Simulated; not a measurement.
**The manganese atom (sextet): wave-function methods side by side, def2-TZVPP**

Aim: climb from Hartree-Fock through coupled cluster and multireference methods for the manganese atom (sextet) at one geometry and basis, and see what each rung misses.

Computed with an electronic-structure code, Gaussian basis. Level: def2-TZVPP, core rule «outside noble gas», up to 9 orbitals frozen.

The runs, in order: UHF; CCSD(T) on ROHF; CCSD(T) on UHF; CISD; CCSDT(Q) on ROHF; CCSDT(Q) on UHF; CASSCF and MRCISD+Q, 7 electrons in 6 orbitals; CASSCF and MRCISD+Q(relaxed), 7 electrons in 6 orbitals; CASSCF and NEVPT4(SD), 7 electrons in 6 orbitals; CASSCF and NEVPT2, 7 electrons in 6 orbitals.

4 further runs of the same task are left out: 4 set aside as unsound or not needed.

## Step 1: The atom

A free atom, in its lowest state of this spin that the program finds.

1 atom, charge 0, spin multiplicity 6.

In the tables R marks a restricted open-shell determinant and U an unrestricted one; 'valence' is the active space of 7 electrons in 6 orbitals; energies count from the table's Hartree-Fock row.

## Step 2: UHF

in.yaml reads:

```yaml
crystal:
  periodic: [false, false, false]
  atoms:
    - {symbol: Mn, position_ang: [0.000000, 0.000000, 0.000000]}
basis:
  gaussian: {orbitals: def2-TZVPP}
magnetization: {spin_polarized: true, initial_magnetization: 5}
hamiltonian: {xc: hf}
output: {orbitals: {seedname: orbitals}}
```

Run with:

```console
$ dft run in.yaml --threads 1 --pin off --events-out ev --progress --plain --max-ram 2393MiB
```

Output:

```text
Functional definition: HF
  name "HF"
  cite "Fock, Z. Phys. 61, 126 (1930) doi:10.1007/BF01340294"
  parent pbe
  exchange = exact_x
  correlation = 0
671 factors; their error is unknown
mean field evaluation 1: about -31288.2017 eV, gradient 8.8e0 eV
mean field evaluation 2: about -31288.4840 eV, gradient 2.1e0 eV
mean field evaluation 4: about -31288.5236 eV, gradient 2.6e-1 eV
mean field evaluation 8: about -31288.9248 eV, gradient 4.3e-4 eV
mean field evaluation 16: about -31285.7375 eV, gradient 1.9e0 eV
mean field evaluation 32: about -31285.0255 eV, gradient 6.7e0 eV
mean field evaluation 64: about -31263.6202 eV, gradient 2.9e1 eV
mean field -31288.92482062 eV, -1149.8467787629 hartree, gradient 1.9e-5 eV, S^2 8.770342; 0 other end points of the search recorded, 0 dependent functions left out
reference -31288.92482062 eV, -1149.8467787629 hartree; 15, 10 occupied and 49, 54 virtual orbitals, 671 factors
Total energy: -31288.92482062 eV, -1149.8467787629 hartree
```

Wall time 1.1 s (1 thread of Arm Neoverse V2, shared host).

From the report: ⟨S²⟩ of the determinant 8.770 (pure sextet: 8.75).

## Step 3: CCSD(T) on ROHF

in.yaml reads:

```yaml
crystal:
  periodic: [false, false, false]
  atoms:
    - {symbol: Mn, position_ang: [0.000000, 0.000000, 0.000000]}
basis:
  gaussian: {orbitals: def2-TZVPP}
magnetization: {spin_polarized: false, initial_magnetization: 5}
correlation: {method: ccsd_t, electrons: outside_noble_gas}
```

Same command.

Output, shortened:

```text
Functional definition: HF
  name "HF"
  cite "Fock, Z. Phys. 61, 126 (1930) doi:10.1007/BF01340294"
  parent pbe
[...]
455 factors; integrals over basis functions are off by at most 1.9e-4 eV
[...]
mean field -31288.84034818 eV, -1149.8436744578 hartree, gradient 3.4e-6 eV, S^2 8.750000; 3 other end points of the search recorded, 0 dependent functions left out
[...]
determinant -31288.84034818 eV, -1149.8436744578 hartree, with singles and doubles -31292.51330210 eV, -1149.9786530247 hartree
determinant -31285.64352424 eV, -1149.7261933449 hartree, with singles and doubles -31290.03257715 eV, -1149.8874880643 hartree
9 core orbitals not correlated: weight in the atoms' cores, before any rotation towards them, 1.000 or more for the frozen orbitals, at most 0.000 for the correlated occupied ones
reference -31288.84034818 eV, -1149.8436744578 hartree; 6, 1 occupied and 49, 54 virtual orbitals, 455 factors
second order -3.20002622 eV of doubles, -0.03020184 eV of singles
cycle   1  -3.63177596 eV  change   -2.9e-1 eV  update   1.1e-2
[...]
cycle   9  -3.63225501 eV  change   -3.6e-6 eV  update   2.7e-6
perturbative correction -0.10209137 eV, -0.0037517886 hartree
Total energy: -31292.57469456 eV, -1149.9809091561 hartree
```

Run time: 3.6 s. Hardware: 1 thread of Arm Neoverse V2, shared host.

From the report: correlation -3.7343 eV; T1 0.026; largest double amplitude 0.12.

## Step 4: CCSD(T) on UHF

in.yaml reads:

```yaml
crystal:
  periodic: [false, false, false]
  atoms:
    - {symbol: Mn, position_ang: [0.000000, 0.000000, 0.000000]}
basis:
  gaussian: {orbitals: def2-TZVPP}
magnetization: {spin_polarized: true, initial_magnetization: 5}
correlation: {method: ccsd_t, electrons: outside_noble_gas}
```

Launched as before.

Output, shortened:

```text
Functional definition: HF
  name "HF"
  cite "Fock, Z. Phys. 61, 126 (1930) doi:10.1007/BF01340294"
  parent pbe
[...]
455 factors; integrals over basis functions are off by at most 1.9e-4 eV
[...]
mean field -31288.92511256 eV, -1149.8467894915 hartree, gradient 7.3e-6 eV, S^2 8.770342; 14 other end points of the search recorded, 0 dependent functions left out
determinant -31288.92511256 eV, -1149.8467894915 hartree, with singles and doubles -31292.52711538 eV, -1149.9791606534 hartree
determinant -31285.75090032 eV, -1149.7301393433 hartree, with singles and doubles -31290.08856614 eV, -1149.8895456217 hartree
determinant -31285.75088512 eV, -1149.7301387846 hartree, with singles and doubles -31290.08261622 eV, -1149.8893269663 hartree
determinant -31285.75058390 eV, -1149.7301277148 hartree, with singles and doubles -31290.08312110 eV, -1149.8893455204 hartree
determinant -31285.64598181 eV, -1149.7262836588 hartree, with singles and doubles -31289.55174283 eV, -1149.8698177292 hartree
determinant -31279.66582282 eV, -1149.5065168697 hartree, with singles and doubles -31283.81537896 eV, -1149.6590102450 hartree
determinant -31279.61741904 eV, -1149.5047380635 hartree, with singles and doubles -31283.71109181 eV, -1149.6551777632 hartree
9 core orbitals not correlated: weight in the atoms' cores, before any rotation towards them, 1.000 or more for the frozen orbitals, at most 0.000 for the correlated occupied ones
reference -31288.92511256 eV, -1149.8467894915 hartree; 6, 1 occupied and 49, 54 virtual orbitals, 455 factors
second order -3.17243816 eV of doubles, -0.00000000 eV of singles
cycle   1  -3.56388639 eV  change   -3.2e-1 eV  update   2.2e-2
[...]
cycle   9  -3.57231044 eV  change   -2.1e-6 eV  update   4.2e-6
perturbative correction -0.09982276 eV, -0.0036684189 hartree
Total energy: -31292.59724576 eV, -1149.9817378976 hartree
```

Wall time 4.8 s (1 thread of Arm Neoverse V2, shared host).

From the report: ⟨S²⟩ of the determinant 8.770 (pure sextet: 8.75); correlation -3.6721 eV; T1 0.022; largest double amplitude 0.12.

## Step 5: CISD

in.yaml reads:

```yaml
crystal:
  periodic: [false, false, false]
  atoms:
    - {symbol: Mn, position_ang: [0.000000, 0.000000, 0.000000]}
basis:
  gaussian: {orbitals: def2-TZVPP}
magnetization: {spin_polarized: false, initial_magnetization: 5}
correlation: {active_space: {ras: {orbitals: [1, 5, 49], electrons: 7, max_holes: 2, max_particles: 2}, fixed_orbitals: true}}
```

Same command.

Output:

```text
Functional definition: HF
  name "HF"
  cite "Fock, Z. Phys. 61, 126 (1930) doi:10.1007/BF01340294"
  parent pbe
  exchange = exact_x
  correlation = 0
455 factors; integrals over basis functions are off by at most 1.9e-4 eV
mean field evaluation 1: about -31287.1895 eV, gradient 1.6e1 eV
mean field evaluation 2: about -31287.1895 eV, gradient 1.6e1 eV
mean field evaluation 4: about -31288.7298 eV, gradient 7.5e0 eV
mean field evaluation 8: about -31288.8384 eV, gradient 4.1e-1 eV
mean field evaluation 16: about -31285.5349 eV, gradient 4.6e0 eV
mean field evaluation 32: about -31285.6430 eV, gradient 3.1e-1 eV
mean field -31288.84034818 eV, -1149.8436744578 hartree, gradient 3.4e-6 eV, S^2 8.750000; 3 other end points of the search recorded, 0 dependent functions left out
reference -31288.84034818 eV, -1149.8436744578 hartree; 15, 10 occupied and 49, 54 virtual orbitals, 455 factors
state -31292.31861409 eV, -1149.9714983726 hartree
Total energy: -31292.31861409 eV, -1149.9714983726 hartree
```

It took 2.9 s on 1 thread of Arm Neoverse V2, shared host.

From the report: 15,161 determinants.

## Step 6: CCSDT(Q) on ROHF

in.yaml reads:

```yaml
crystal:
  periodic: [false, false, false]
  atoms:
    - {symbol: Mn, position_ang: [0.000000, 0.000000, 0.000000]}
basis:
  gaussian: {orbitals: def2-TZVPP}
magnetization: {spin_polarized: false, initial_magnetization: 5}
correlation: {method: ccsdt_q, electrons: outside_noble_gas}
```

Same command.

Output, shortened:

```text
Functional definition: HF
  name "HF"
  cite "Fock, Z. Phys. 61, 126 (1930) doi:10.1007/BF01340294"
  parent pbe
[...]
707 factors; integrals over basis functions are off by at most 4.2e-8 eV
[...]
mean field -31288.84034928 eV, -1149.8436744983 hartree, gradient 3.0e-6 eV, S^2 8.750000; 2 other end points of the search recorded, 0 dependent functions left out
[...]
determinant -31288.84034928 eV, -1149.8436744983 hartree, with singles and doubles -31292.51328966 eV, -1149.9786525676 hartree
determinant -31285.64352454 eV, -1149.7261933562 hartree, with singles and doubles -31290.03257206 eV, -1149.8874878775 hartree
9 core orbitals not correlated: weight in the atoms' cores, before any rotation towards them, 1.000 or more for the frozen orbitals, at most 0.000 for the correlated occupied ones
reference -31288.84034928 eV, -1149.8436744983 hartree; 6, 1 occupied and 49, 54 virtual orbitals, 707 factors
second order -3.20003371 eV of doubles, -0.03020199 eV of singles
cycle   1  -3.48288850 eV  change   -2.5e-1 eV  update   7.1e-2
[...]
cycle  16  -3.74724179 eV  change    3.1e-8 eV  update   3.5e-7
perturbative correction -0.00219782 eV, -0.0000807686 hartree
Total energy: -31292.58978889 eV, -1149.9814638627 hartree
```

It took 24 s on 1 thread of Arm Neoverse V2, shared host; peak memory 0.38 GiB.

From the report: correlation -3.7494 eV; T1 0.026; largest double amplitude 0.13.

## Step 7: CCSDT(Q) on UHF

in.yaml reads:

```yaml
crystal:
  periodic: [false, false, false]
  atoms:
    - {symbol: Mn, position_ang: [0.000000, 0.000000, 0.000000]}
basis:
  gaussian: {orbitals: def2-TZVPP}
magnetization: {spin_polarized: true, initial_magnetization: 5}
correlation: {method: ccsdt_q, electrons: outside_noble_gas}
```

Same command.

Output, shortened:

```text
Functional definition: HF
  name "HF"
  cite "Fock, Z. Phys. 61, 126 (1930) doi:10.1007/BF01340294"
  parent pbe
[...]
707 factors; integrals over basis functions are off by at most 4.2e-8 eV
[...]
mean field -31288.92511419 eV, -1149.8467895512 hartree, gradient 2.2e-6 eV, S^2 8.770342; 17 other end points of the search recorded, 0 dependent functions left out
determinant -31288.92511419 eV, -1149.8467895512 hartree, with singles and doubles -31292.52710463 eV, -1149.9791602584 hartree
determinant -31285.75090052 eV, -1149.7301393506 hartree, with singles and doubles -31290.08856012 eV, -1149.8895454007 hartree
determinant -31285.75088538 eV, -1149.7301387940 hartree, with singles and doubles -31290.08260587 eV, -1149.8893265861 hartree
determinant -31285.75058407 eV, -1149.7301277211 hartree, with singles and doubles -31290.08316618 eV, -1149.8893471768 hartree
determinant -31285.64598737 eV, -1149.7262838634 hartree, with singles and doubles -31289.55173463 eV, -1149.8698174278 hartree
determinant -31279.66585495 eV, -1149.5065180505 hartree, with singles and doubles -31283.81541469 eV, -1149.6590115582 hartree
determinant -31279.61745146 eV, -1149.5047392548 hartree, with singles and doubles -31283.71111375 eV, -1149.6551785695 hartree
9 core orbitals not correlated: weight in the atoms' cores, before any rotation towards them, 1.000 or more for the frozen orbitals, at most 0.000 for the correlated occupied ones
reference -31288.92511419 eV, -1149.8467895512 hartree; 6, 1 occupied and 49, 54 virtual orbitals, 707 factors
second order -3.17244415 eV of doubles, -0.00000000 eV of singles
cycle   1  -3.41995399 eV  change   -2.5e-1 eV  update   7.2e-2
[...]
cycle  16  -3.68511411 eV  change    1.2e-7 eV  update   3.7e-7
perturbative correction -0.00214219 eV, -0.0000787240 hartree
Total energy: -31292.61237049 eV, -1149.9822937209 hartree
```

Run time: 24 s. Hardware: 1 thread of Arm Neoverse V2, shared host; peak memory 0.36 GiB.

From the report: ⟨S²⟩ of the determinant 8.770 (pure sextet: 8.75); correlation -3.6873 eV; T1 0.022; largest double amplitude 0.13.

(Continued in part 2 of 2.)
